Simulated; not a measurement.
# TiB: response to strain

TiB is deformed so: equal xy, yz and zx engineering shear strains of -1 %. What stress and forces result, by LAPW, PAW and all-electron datasets made for the crystal?

Computed with an electronic-structure code (DFT LDA, scalar-relativistic, unless a step's input says otherwise).

### 1 The system as given

It takes space group F-43m (No. 216, cubic). Conventional cell: a = 4.202 Å, b = 4.202 Å, c = 4.202 Å, α = 90.00°, β = 90.00°, γ = 90.00°. Ti (site symmetry -43m) is surrounded by 4 B at 1.82 Å. B (site symmetry -43m) is surrounded by 4 Ti at 1.82 Å.

Coordinates:

```cif
data_structure
_symmetry_space_group_name_H-M 'P 1'
_symmetry_Int_Tables_number 1
_cell_length_a 2.9713
_cell_length_b 2.9713
_cell_length_c 2.9713
_cell_angle_alpha 60.000
_cell_angle_beta 60.000
_cell_angle_gamma 60.000
_cell_volume 18.55
loop_
_atom_site_label
_atom_site_type_symbol
_atom_site_fract_x
_atom_site_fract_y
_atom_site_fract_z
_atom_site_occupancy
Ti1 Ti 0.75000 0.75000 0.75000 1
B1 B 0.00000 0.00000 0.00000 1
```

Atoms are numbered in the order of the input: Ti1, B2.

### 2 The deformed structure

Space group F-43m before, R3m after.

### 3 Full-potential LAPW

Input file input.yaml:

```yaml
crystal:
  lattice:
    - [-0.02101, 2.090495, 2.090495]
    - [2.090495, -0.02101, 2.090495]
    - [2.090495, 2.090495, -0.02101]
  atoms:
    - { symbol: Ti, position: [0.75, 0.75, 0.75] }
    - { symbol: B, position: [0.0, 0.0, 0.0] }
kpoints:
  mp_grid: { grid: [13, 13, 13] }
  band_path:
    path:
      - [0.0, 0.0, 0.0]
      - [0.5, 0.5, 0.5]
      - [0.2525443832, 0.5, 0.7474556168]
      - [-0.2525443832, 0.2525443832, 0.5]
      - [0.0, 0.0, 0.5]
      - [0.0, 0.0, 0.0]
      - [-0.3762721916, 0.0, 0.3762721916]
      - [0.0, 0.3762721916, 0.6237278084]
      - [0.0, 0.5, 0.5]
    npoints: 5
scf:
  occupations: { method: fermi_dirac, width: 0.05 }
hamiltonian:
  xc: lda
  pseudopotentials: { kind: all_electron, lapw: { basis_error: 0.00025 } }
output:
  forces: true
  stress: true
  eigenvalues: true
```

Started as:

```
$ dft run input.yaml --threads 1 --pin off --max-ram 3072MiB --backend cpu --events-out ev --progress --plain --runs-dir out
```

Log, shortened:

```text
LAPW: plane waves up to 11.288 Å⁻¹, error target 2.5e-4 eV per atom; small_component_spin mean_spin; B in spheres of 0.769 Å, 5 of its electrons in bands, Dirac shells []; Ti in spheres of 1.032 Å, 20 of its electrons in bands, Dirac shells []
[...]
Pseudopotentials: kind: all_electron
Pseudopotential: Ti, LAPW, valence charge 20, Koelling and Harmon's equation, gaussian nucleus
Pseudopotential: B, LAPW, valence charge 5, Koelling and Harmon's equation, gaussian nucleus
Functional definition: SPW92
[...]
Crystal: 2 atoms, lattice volume = 18.547 Å³
Basis set: ecut = 485.46634805274084 eV, 459 PW (Γ), exchange–correlation at level 2
Bands: 17, of which v1, the nominal top of the filled ones, is band 13 counted from 1 (12 counted from 0)
Symmetry: 6 space group operations
Space group: R3m (ITA 160), of the structure as read, at distance tolerance 2.6e-5 Å
k-points: 231 of 2197 (time reversal used)
[...]
SCF iter   1: F=—  HF=-23851.666598 eV  |F-HF|=—  |Δ(HF+E_count)|=         —  Δρ=1.39e-1  dr2=4.16e0  ethr=1.66e-2  ⟨swp⟩=2.0  Hψ=26325  notcnv=0
[...]
the basis was enlarged: its passes take 389.5 KiB over the memory plan, 1 of 1 planned eigensolver slots
[...]
SCF iter   7: F=-23850.160552 eV  HF=-23850.160552 eV  |F-HF|=6.15e-8  |Δ(HF+E_count)|=   1.95e-7  Δρ=1.68e-5  dr2=5.13e-8  ethr=4.61e-9  ⟨swp⟩=2.0  Hψ=11022  notcnv=0
[...]
NSCF: frozen V_eff on 41 k-points
SCF converged after 7 iterations
Free energy (F): -23850.160552 eV
[...]
E sigma→0 (E₀):  -23850.156808 eV
Entropy (-TS):   -0.007488 eV (-3.744 meV/atom)
Fermi energy:    15.483511 eV
[...]
--- Forces (eV/Å), atoms counted from 1 ---
  atom   1  Ti    -0.32011107    -0.32011107    -0.32011107
  atom   2  B      0.32020310     0.32020310     0.32020310
[...]
--- Stress (GPa, compression-positive) ---
      105.655918       2.783977       2.783977
        2.783977     105.655918       2.783977
        2.783977       2.783977     105.655918
  P = ⅓ Tr σ = 105.6559 GPa (1056.559 kbar)
--- Band table (eV; the first three rows and the last of 231) ---
  k-point 0: bands = ["-511.0116", "-419.4855", "-419.4855", "-419.4795", "-153.3491", "-38.7311", "-15.1641", "-15.1641", "-15.1616", "6.7427", "13.5222", "13.5222", "13.6579", "18.7430", "18.7430", "27.8867", "28.2275"]
[...]
```

It took 70 s on 1 thread of Arm Neoverse V2, shared host; peak memory 0.59 GiB.

In short: pressure 105.66 GPa; no gap; largest force 0.555 eV/Å.

### 4 PAW on the default files

Input file input.yaml:

```yaml
crystal:
  lattice:
    - [-0.02101, 2.090495, 2.090495]
    - [2.090495, -0.02101, 2.090495]
    - [2.090495, 2.090495, -0.02101]
  atoms:
    - { symbol: Ti, position: [0.75, 0.75, 0.75] }
    - { symbol: B, position: [0.0, 0.0, 0.0] }
kpoints:
  mp_grid: { grid: [13, 13, 13] }
scf:
  occupations: { method: fermi_dirac, width: 0.05 }
hamiltonian:
  xc: lda
  pseudopotentials: { kind: paw }
output:
  forces: true
  stress: true
  eigenvalues: true
  efg: { contact_densities: true }
```

Started as:

```
$ dft run input.yaml --threads 1 --pin off --max-ram 3072MiB --backend cpu --events-out ev --progress --plain --runs-dir out
```

Log, shortened:

```text
[...]
Pseudopotentials: kind: paw
Pseudopotential: Ti, paw, valence charge 12, recommended cutoff 420 eV (normal)
Pseudopotential: B, paw, valence charge 3, recommended cutoff 420 eV (normal)
Functional definition: SPW92
[...]
Crystal: 2 atoms, lattice volume = 18.547 Å³
Basis set: ecut = 420 eV, 339 PW (Γ)
Bands: 12, of which v1, the nominal top of the filled ones, is band 8 counted from 1 (7 counted from 0)
Symmetry: 6 space group operations
Space group: R3m (ITA 160), of the structure as read, at distance tolerance 2.6e-5 Å
k-points: 231 of 2197 (time reversal used)
[...]
SCF iter   1: F=—  HF=-2596.098433 eV  |F-HF|=—  |Δ(HF+E_count)|=         —  Δρ=1.10e-2  dr2=2.16e-2  ethr=1.77e-3  ⟨swp⟩=4.7  Hψ=13674  notcnv=0
[...]
Fermi energy:    14.956172 eV
[...]
--- Forces (eV/Å), atoms counted from 1 ---
  atom   1  Ti    -0.31886211    -0.31886211    -0.31886211
  atom   2  B      0.31887539     0.31887539     0.31887539
[...]
--- Stress (GPa, compression-positive) ---
      105.383882       2.771387       2.771387
        2.771387     105.383882       2.771387
        2.771387       2.771387     105.383882
  P = ⅓ Tr σ = 105.3839 GPa (1053.839 kbar)
--- PAW observables at the nuclei: V_zz in 10²¹ V/m², potentials from the cell's mean, atoms counted from 1 ---
  atom   1  Ti V_zz =    -0.152347   η = 0.0000   by run symmetry: allowed
            electrostatic potential = -2535.768487 V   contact ρ = 56427.507122 e/Å³
  atom   2  B  V_zz =    +0.049388   η = 0.0000   by run symmetry: allowed
            electrostatic potential = -335.152849 V   contact ρ = 480.853783 e/Å³
--- Band table (eV; the first three rows and the last of 231) ---
  k-point 0: bands = ["-39.2699", "-15.6978", "-15.6978", "-15.6955", "6.2168", "12.9965", "12.9965", "13.1320", "18.2144", "18.2144", "27.3553", "27.6999"]
[...]
```

Wall time 5 s (1 thread of Arm Neoverse V2, shared host); peak memory 0.37 GiB.

Read from it: pressure 105.38 GPa; no gap; largest force 0.552 eV/Å; Vzz Ti1 -0.15 (η = 0.00), B2 0.05 (η = 0.00) (10²¹ V/m²).

### 5 All-electron PAW on datasets made for the crystal

input.yaml, as its differences from that of step 4:

```diff
@@ -14,3 +14,3 @@
   xc: lda
-  pseudopotentials: { kind: paw }
+  pseudopotentials: { kind: all_electron, datasets: crystal }
 output:
```

Started as:

```
$ dft run input.yaml --threads 1 --pin off --max-ram 3072MiB --backend cpu --events-out ev --progress --plain --runs-dir out
```

Log, shortened:

```text
[...]
Pseudopotentials: kind: all_electron
Pseudopotential: Ti, paw, valence charge 12, recommended cutoff 440 eV (normal), Koelling and Harmon's equation, gaussian nucleus
Pseudopotential: B, paw, valence charge 5, recommended cutoff 440 eV (normal), Koelling and Harmon's equation, gaussian nucleus
Functional definition: SPW92
[...]
Crystal: 2 atoms, lattice volume = 18.547 Å³
Basis set: ecut = 440 eV, 393 PW (Γ)
Bands: 12, of which v1, the nominal top of the filled ones, is band 8 counted from 1 (7 counted from 0)
Symmetry: 6 space group operations
Space group: R3m (ITA 160), of the structure as read, at distance tolerance 2.6e-5 Å
k-points: 231 of 2197 (time reversal used)
[...]
SCF iter   1: F=—  HF=-23851.629370 eV  |F-HF|=—  |Δ(HF+E_count)|=         —  Δρ=1.59e-1  dr2=5.24e0  ethr=3.44e-2  ⟨swp⟩=2.0  Hψ=14554  notcnv=0
[...]
  atom   1  Ti    -0.32004506    -0.32004506    -0.32004506
  atom   2  B      0.32006146     0.32006146     0.32006146
[...]
--- Stress (GPa, compression-positive) ---
      105.658877       2.782651       2.782651
        2.782651     105.658877       2.782651
        2.782651       2.782651     105.658877
  P = ⅓ Tr σ = 105.6589 GPa (1056.589 kbar)
  It holds what live shells' own plane waves past their cutoff add
--- PAW observables at the nuclei: V_zz in 10²¹ V/m², potentials from the cell's mean, atoms counted from 1 ---
  atom   1  Ti V_zz =    -0.171772   η = 0.0000   by run symmetry: allowed
            electrostatic potential = -2532.697271 V   contact ρ = 56473.861645 e/Å³
  atom   2  B  V_zz =    +0.048438   η = 0.0000   by run symmetry: allowed
            electrostatic potential = -332.857642 V   contact ρ = 480.892581 e/Å³
--- Band table (eV; the first three rows and the last of 231) ---
  k-point 0: bands = ["-38.7312", "-15.1641", "-15.1641", "-15.1617", "6.7427", "13.5222", "13.5222", "13.6579", "18.7429", "18.7429"]
[...]
```

It took 27 s on 1 thread of Arm Neoverse V2, shared host; peak memory 0.68 GiB.

In short: pressure 105.66 GPa; no gap; largest force 0.554 eV/Å; Vzz Ti1 -0.17 (η = 0.00), B2 0.05 (η = 0.00) (10²¹ V/m²).

### 6 Side by side

Stress (GPa, compression positive):

```csv
method,xx,yy,zz,yz,xz,xy
LAPW,105.66,105.66,105.66,2.78,2.78,2.78
PAW,105.38,105.38,105.38,2.77,2.77,2.77
crystal datasets,105.66,105.66,105.66,2.78,2.78,2.78
```

Forces (eV/Å):

```csv
atom,LAPW x,LAPW y,LAPW z,PAW x,PAW y,PAW z,crystal datasets x,crystal datasets y,crystal datasets z
Ti1,-0.320,-0.320,-0.320,-0.319,-0.319,-0.319,-0.320,-0.320,-0.320
B2,0.320,0.320,0.320,0.319,0.319,0.319,0.320,0.320,0.320
```

| method | pressure (GPa) | largest force (eV/Å) | Vzz Ti1 (10²¹ V/m²) | Vzz B2 (10²¹ V/m²) | SCF cycles, all passes |
| --- | --- | --- | --- | --- | --- |
| LAPW | 105.66 | 0.555 | – | – | 7 |
| PAW | 105.38 | 0.552 | -0.15 | 0.05 | 6 |
| crystal datasets | 105.66 | 0.554 | -0.17 | 0.05 | 8 |

### 7 Outcome

| quantity | value |
| --- | --- |
| pressure | LAPW 105.66, PAW 105.38, crystal datasets 105.66 GPa |
| largest shear or deviatoric stress (LAPW) | 2.78 GPa |

In words: The largest part of the stress beyond the pressure is 2.78 GPa in size; the atoms are carried along and not relaxed. No run of the undeformed cell stands beside it, so the pressure holds what the given cell had before the change. Crystal datasets: stress within 0.01 GPa of LAPW, forces within 1 meV/Å.
